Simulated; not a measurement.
**Excited configurations of Np⁸³⁺**

Aim: excitation energies and quantum defects of the outer electron of Np⁸³⁺, by total-energy differences.

Program: a radial shooting solver on a logarithmic mesh, Libxc functionals. Level of theory: Dirac Kohn-Sham, BLYP, spin-unpolarised, spherical densities, finite nucleus; open shells fill j = l - 1/2 first. These are calculated values, not measurements, unless marked.

### Step 1. What is computed

- element: neptunium (Z = 93)
- charge: +83
- electrons: 10
- configuration: [Ne]
- nuclear rms radius: 5.7436 fm

In the logs a row gives level, spin channel, occupation and eigenvalue; Etot, Ekin, Encl (electron-nucleus), Eh (Hartree) and Exc are energies, all in hartree; err is the last residual, it the number of iterations.

### Step 2. Ground configuration: [Ne]

The run's settings:

```text
Z 93
configuration [Ne]
relativity Dirac
functional b88,lyp
spin unpolarised
j_filling energy
nucleus finite rms 5.7436 fm
c 137.035999084
```

What it wrote:

```text
1s1/2   1   2.0000       -4686.62860727
2s1/2   1   2.0000       -1121.36125553
2p1/2   1   2.0000       -1098.47964846
2p3/2   1   4.0000        -944.99825493
Etot -18641.00691809791
Ekin 24340.979634719843
Encl -43893.92179015034
Eh 1103.0204908684673
Exc -191.08525353587999
err 6.5056634417133815e-09
it 13
```

Highest occupied level: 2p3/2 at -25715 eV.

Sizes of the orbitals, from the radial functions (bohr):

| level | occupation | energy (eV) | <r> | outermost maximum (interpolated) | 90 % within | nodes |
| --- | --- | --- | --- | --- | --- | --- |
| 1s1/2 | 2 | -127530 | 0.01343 | 0.00797 | 0.0249 | 0 |
| 2s1/2 | 2 | -30514 | 0.05483 | 0.0474 | 0.0866 | 1 |
| 2p1/2 | 2 | -29891 | 0.04423 | 0.0336 | 0.0748 | 0 |
| 2p3/2 | 4 | -25715 | 0.05420 | 0.0425 | 0.0878 | 0 |

The radial density on a logarithmic grid:

| r (bohr) | 4πr²ρ (e/bohr) |
| --- | --- |
| 0.000593 | 11.49 |
| 0.000784 | 16.85 |
| 0.00104 | 24.37 |
| 0.00137 | 34.66 |
| 0.00182 | 48.25 |
| 0.00240 | 65.35 |
| 0.00318 | 85.43 |
| 0.00421 | 106.6 |
| 0.00557 | 125.4 |
| 0.00736 | 136.8 |
| 0.00974 | 136.8 |
| 0.0129 | 126.0 |
| 0.0171 | 113.2 |
| 0.0226 | 112.5 |
| 0.0299 | 128.9 |
| 0.0395 | 144.5 |
| 0.0523 | 129.6 |
| 0.0692 | 80.49 |
| 0.0923 | 29.41 |
| 0.122 | 5.744 |
| 0.162 | 0.4842 |

### Step 3. The ion: [He] 2s2 2p5

Input: that of step 2 with these lines changed.

```diff
@@ -1,3 +1,3 @@
 Z 93
-configuration [Ne]
+configuration [He] 2s2 2p5
 relativity Dirac
```

What it wrote:

```text
1s1/2   1   2.0000       -4708.64396887
2s1/2   1   2.0000       -1137.11892989
2p1/2   1   2.0000       -1115.95571405
2p3/2   1   3.0000        -960.96882792
Etot -17688.02878004099
Ekin 23349.793319204375
Encl -41794.18949803071
Eh 931.6643113782535
Exc -175.2969125929033
err 5.941424934972823e-09
it 13
```

Energy against step 2 (ground configuration: [Ne]): +25931.9 eV. Highest occupied level: 2p3/2 at -26149 eV.

### Step 4. Outer electron in 3s: [He] 2s2 2p5 3s1

Input: that of step 3 with these lines changed.

```diff
@@ -1,3 +1,3 @@
 Z 93
-configuration [He] 2s2 2p5
+configuration [He] 2s2 2p5 3s1
 relativity Dirac
```

What it wrote:

```text
1s1/2   1   2.0000       -4698.21375955
2s1/2   1   2.0000       -1128.53687060
2p1/2   1   2.0000       -1107.02414154
2p3/2   1   3.0000        -952.40503637
3s1/2   1   1.0000        -466.13113350
Etot -18157.15109497903
Ekin 23974.095743420155
Encl -42967.92335430302
Eh 1017.9510326931775
Exc -181.27451678934466
err 6.4270225557738456e-09
it 13
```

Energy against step 2 (ground configuration: [Ne]): +13166.4 eV. Highest occupied level: 3s1/2 at -12684.1 eV.

### Step 5. Outer electron in 3d: [He] 2s2 2p5 3d1

Input: that of step 4 with these lines changed.

```diff
@@ -1,3 +1,3 @@
 Z 93
-configuration [He] 2s2 2p5 3s1
+configuration [He] 2s2 2p5 3d1
 relativity Dirac
```

What it wrote:

```text
1s1/2   1   2.0000       -4698.58703240
2s1/2   1   2.0000       -1127.72343657
2p1/2   1   2.0000       -1106.28736250
2p3/2   1   3.0000        -951.55291752
3d3/2   1   1.0000        -406.40599209
3d5/2   1   0.0000        -396.62965231
Etot -18098.001959869456
Ekin 23786.753422888185
Encl -42727.05271268609
Eh 1023.4798619796543
Exc -181.18253205120214
err 6.6890478722958195e-09
it 13
```

Energy against step 2 (ground configuration: [Ne]): +14775.9 eV. The top filled level is 3d3/2, -11058.9 eV.

### Step 6. Outer electron in 4p: [He] 2s2 2p5 4p1

Input: that of step 5 with these lines changed.

```diff
@@ -1,3 +1,3 @@
 Z 93
-configuration [He] 2s2 2p5 3d1
+configuration [He] 2s2 2p5 4p1
 relativity Dirac
```

What it wrote:

```text
1s1/2   1   2.0000       -4702.42014176
2s1/2   1   2.0000       -1131.78430399
2p1/2   1   2.0000       -1110.44760000
2p3/2   1   3.0000        -955.63274704
4p1/2   1   1.0000        -249.33325120
4p3/2   1   0.0000        -231.47108799
Etot -17938.87015971069
Ekin 23665.3899965434
Encl -42409.979514622944
Eh 984.2345691278518
Exc -178.51521075899572
err 1.1220819877170213e-08
it 14
```

E − E(step 2, ground configuration: [Ne]) = +19106.1 eV. The top filled level is 4p1/2, -6784.7 eV.

### Step 7. Outer electron in 4d: [He] 2s2 2p5 4d1

Input: that of step 6 with these lines changed.

```diff
@@ -1,3 +1,3 @@
 Z 93
-configuration [He] 2s2 2p5 4p1
+configuration [He] 2s2 2p5 4d1
 relativity Dirac
```

What it wrote:

```text
1s1/2   1   2.0000       -4703.01946814
2s1/2   1   2.0000       -1131.78571377
2p1/2   1   2.0000       -1110.51184786
2p3/2   1   3.0000        -955.61935675
4d3/2   1   1.0000        -228.29963932
4d5/2   1   0.0000        -224.13390069
Etot -17917.84870476211
Ekin 23594.156934189676
Encl -42316.67369922843
Eh 982.8756825998702
Exc -178.20762232322784
err 1.0516507251930324e-08
it 14
```

Energy against step 2 (ground configuration: [Ne]): +19678.1 eV. The top filled level is 4d3/2, -6212.3 eV.

### Step 8. Outer electron in 5p: [He] 2s2 2p5 5p1

Input: that of step 7 with these lines changed.

```diff
@@ -1,3 +1,3 @@
 Z 93
-configuration [He] 2s2 2p5 4d1
+configuration [He] 2s2 2p5 5p1
 relativity Dirac
```

What it wrote:

```text
1s1/2   1   2.0000       -4704.77234977
2s1/2   1   2.0000       -1133.68127736
2p1/2   1   2.0000       -1112.43423375
2p3/2   1   3.0000        -957.53060404
5p1/2   1   1.0000        -155.99460258
5p3/2   1   0.0000        -148.08481652
Etot -17844.82346176344
Ekin 23540.036905140223
Encl -42172.853039463385
Eh 965.056044864994
Exc -177.06337230526964
err 6.496712025233824e-09
it 15
```

Energy against step 2 (ground configuration: [Ne]): +21665.3 eV. The top filled level is 5p1/2, -4244.8 eV.

### Step 9. Outer electron in 5d: [He] 2s2 2p5 5d1

Input: that of step 8 with these lines changed.

```diff
@@ -1,3 +1,3 @@
 Z 93
-configuration [He] 2s2 2p5 5p1
+configuration [He] 2s2 2p5 5d1
 relativity Dirac
```

What it wrote:

```text
1s1/2   1   2.0000       -4705.07035074
2s1/2   1   2.0000       -1133.70018093
2p1/2   1   2.0000       -1112.47888071
2p3/2   1   3.0000        -957.54294911
5d3/2   1   1.0000        -145.48068526
5d5/2   1   0.0000        -143.41974946
Etot -17834.332011311388
Ekin 23504.57333944476
Encl -42126.25214515191
Eh 964.2684342557031
Exc -176.92163985993852
err 7.990906804220342e-09
it 15
```

Energy against step 2 (ground configuration: [Ne]): +21950.7 eV. The top filled level is 5d3/2, -3958.7 eV.

### Step 10. Outer electron in 5f: [He] 2s2 2p5 5f1

Input: that of step 9 with these lines changed.

```diff
@@ -1,3 +1,3 @@
 Z 93
-configuration [He] 2s2 2p5 5d1
+configuration [He] 2s2 2p5 5f1
 relativity Dirac
```

What it wrote:

```text
1s1/2   1   2.0000       -4705.18198954
2s1/2   1   2.0000       -1133.68589959
2p1/2   1   2.0000       -1112.50724730
2p3/2   1   3.0000        -957.53858018
5f5/2   1   1.0000        -142.41834775
5f7/2   1   0.0000        -141.47941149
Etot -17831.37625314198
Ekin 23497.17228644722
Encl -42115.87558886288
Eh 964.0083519620546
Exc -176.68130268837643
err 6.8870567475142914e-09
it 15
```

E − E(step 2, ground configuration: [Ne]) = +22031.2 eV. 5f5/2 is the highest filled level (-3875.4 eV).

### Step 11. Outer electron in 6d: [He] 2s2 2p5 6d1

Input: that of step 10 with these lines changed.

```diff
@@ -1,3 +1,3 @@
 Z 93
-configuration [He] 2s2 2p5 5f1
+configuration [He] 2s2 2p5 6d1
 relativity Dirac
```

What it wrote:

```text
1s1/2   1   2.0000       -4706.18093543
2s1/2   1   2.0000       -1134.74689539
2p1/2   1   2.0000       -1113.54971907
2p3/2   1   3.0000        -958.59332218
6d3/2   1   1.0000        -100.59994289
6d5/2   1   0.0000         -99.48564869
Etot -17789.095465222774
Ekin 23456.05511199399
Encl -42023.09129938505
Eh 954.1855459751021
Exc -176.2448238068154
err 3.2789692853727668e-09
it 17
```

E − E(step 2, ground configuration: [Ne]) = +23181.7 eV. 6d3/2 is the highest filled level (-2737.5 eV).

### Step 12. Outer electron in 6f: [He] 2s2 2p5 6f1

Input: that of step 11 with these lines changed.

```diff
@@ -1,3 +1,3 @@
 Z 93
-configuration [He] 2s2 2p5 6d1
+configuration [He] 2s2 2p5 6f1
 relativity Dirac
```

What it wrote:

```text
1s1/2   1   2.0000       -4706.24243333
2s1/2   1   2.0000       -1134.73629683
2p1/2   1   2.0000       -1113.56299532
2p3/2   1   3.0000        -958.58862985
6f5/2   1   1.0000         -98.89005665
6f7/2   1   0.0000         -98.35550757
Etot -17787.44211455878
Ekin 23452.00160425499
Encl -42017.34511504921
Eh 954.0526280803499
Exc -176.1512318449112
err 9.949224327493302e-09
it 16
```

E − E(step 2, ground configuration: [Ne]) = +23226.7 eV. 6f5/2 is the highest filled level (-2690.9 eV).

### Step 13. Outer electron in 7s: [He] 2s2 2p5 7s1

Input: that of step 12 with these lines changed.

```diff
@@ -1,3 +1,3 @@
 Z 93
-configuration [He] 2s2 2p5 6f1
+configuration [He] 2s2 2p5 7s1
 relativity Dirac
```

What it wrote:

```text
1s1/2   1   2.0000       -4706.81160986
2s1/2   1   2.0000       -1135.41098834
2p1/2   1   2.0000       -1114.22474489
2p3/2   1   3.0000        -959.26303932
7s1/2   1   1.0000         -77.81514907
Etot -17766.107582924462
Ekin 23440.585716553232
Encl -41978.84504417649
Eh 947.9759195472423
Exc -175.82417484844962
err 1.2490423778340316e-08
it 25
```

E − E(step 2, ground configuration: [Ne]) = +23807.2 eV. Highest occupied level: 7s1/2 at -2117.5 eV.

### Step 14. Outer electron in 7p: [He] 2s2 2p5 7p1

Input: that of step 13 with these lines changed.

```diff
@@ -1,3 +1,3 @@
 Z 93
-configuration [He] 2s2 2p5 7s1
+configuration [He] 2s2 2p5 7p1
 relativity Dirac
```

What it wrote:

```text
1s1/2   1   2.0000       -4706.74160470
2s1/2   1   2.0000       -1135.36824404
2p1/2   1   2.0000       -1114.17526723
2p3/2   1   3.0000        -959.21939127
7p1/2   1   1.0000         -77.29401876
7p3/2   1   0.0000         -75.41977169
Etot -17765.596546128985
Ekin 23439.50966086597
Encl -41977.68837684787
Eh 948.4459204519917
Exc -175.86375059907365
err 1.6691632918514044e-08
it 17
```

Energy against step 2 (ground configuration: [Ne]): +23821.1 eV. The top filled level is 7p1/2, -2103.3 eV.

### Step 15. Outer electron in 7d: [He] 2s2 2p5 7d1

Input: that of step 14 with these lines changed.

```diff
@@ -1,3 +1,3 @@
 Z 93
-configuration [He] 2s2 2p5 7p1
+configuration [He] 2s2 2p5 7d1
 relativity Dirac
```

What it wrote:

```text
1s1/2   1   2.0000       -4706.84649369
2s1/2   1   2.0000       -1135.37910170
2p1/2   1   2.0000       -1114.19442308
2p3/2   1   3.0000        -959.22730047
7d3/2   1   1.0000         -73.59388292
7d5/2   1   0.0000         -72.93753546
Etot -17761.90108091729
Ekin 23427.054105288826
Encl -41961.25366562062
Eh 948.1307221912389
Exc -175.83224277673494
err 1.4311815409690122e-08
it 25
```

Energy against step 2 (ground configuration: [Ne]): +23921.7 eV. 7d3/2 is the highest filled level (-2002.6 eV).

### Step 16. What came out

| outer orbital | excitation (eV) | binding (eV) | n* | quantum defect | <r> (bohr) |
| --- | --- | --- | --- | --- | --- |
| 3s | 13166.4 | 12765.5 | 2.742 | 0.258 | 0.1329 |
| 3d | 14775.9 | 11155.9 | 2.934 | 0.066 | 0.1165 |
| 4p | 19106.1 | 6825.7 | 3.750 | 0.250 | 0.2379 |
| 4d | 19678.1 | 6253.7 | 3.918 | 0.082 | 0.2370 |
| 5p | 21665 | 4266.6 | 4.743 | 0.257 | 0.3882 |
| 5d | 21951 | 3981.1 | 4.911 | 0.089 | 0.3932 |
| 5f | 22031 | 3900.7 | 4.961 | 0.039 | 0.3664 |
| 6d | 23182 | 2750.2 | 5.908 | 0.092 | 0.5856 |
| 6f | 23227 | 2705.2 | 5.957 | 0.043 | 0.5601 |
| 7s | 23807 | 2124.6 | 6.722 | 0.278 | 0.8036 |
| 7p | 23821 | 2110.7 | 6.744 | 0.256 | 0.7977 |
| 7d | 23922 | 2010.2 | 6.911 | 0.089 | 0.8146 |

**Reading.** Binding is E(ion) − E, and n* = 84/√(2·binding) in atomic units. The Δ-SCF energy to the ion that was run is 25932 eV (NIST's first ionisation energy, to the ion's ground state: 25870 eV, theoretical). Mean quantum defects: s 0.27, d 0.08, p 0.25, f 0.04. Self-interaction in the functional shifts them, so they are the method's values and not measured ones. Spin polarisation and multiplet splitting are left out, so open shells lie too high by an amount that depends on their filling.

Time and hardware: 14 timed runs behind this needed 0.03 to 0.23 s of wall time each (median 0.08 s), on one thread (processor not recorded).
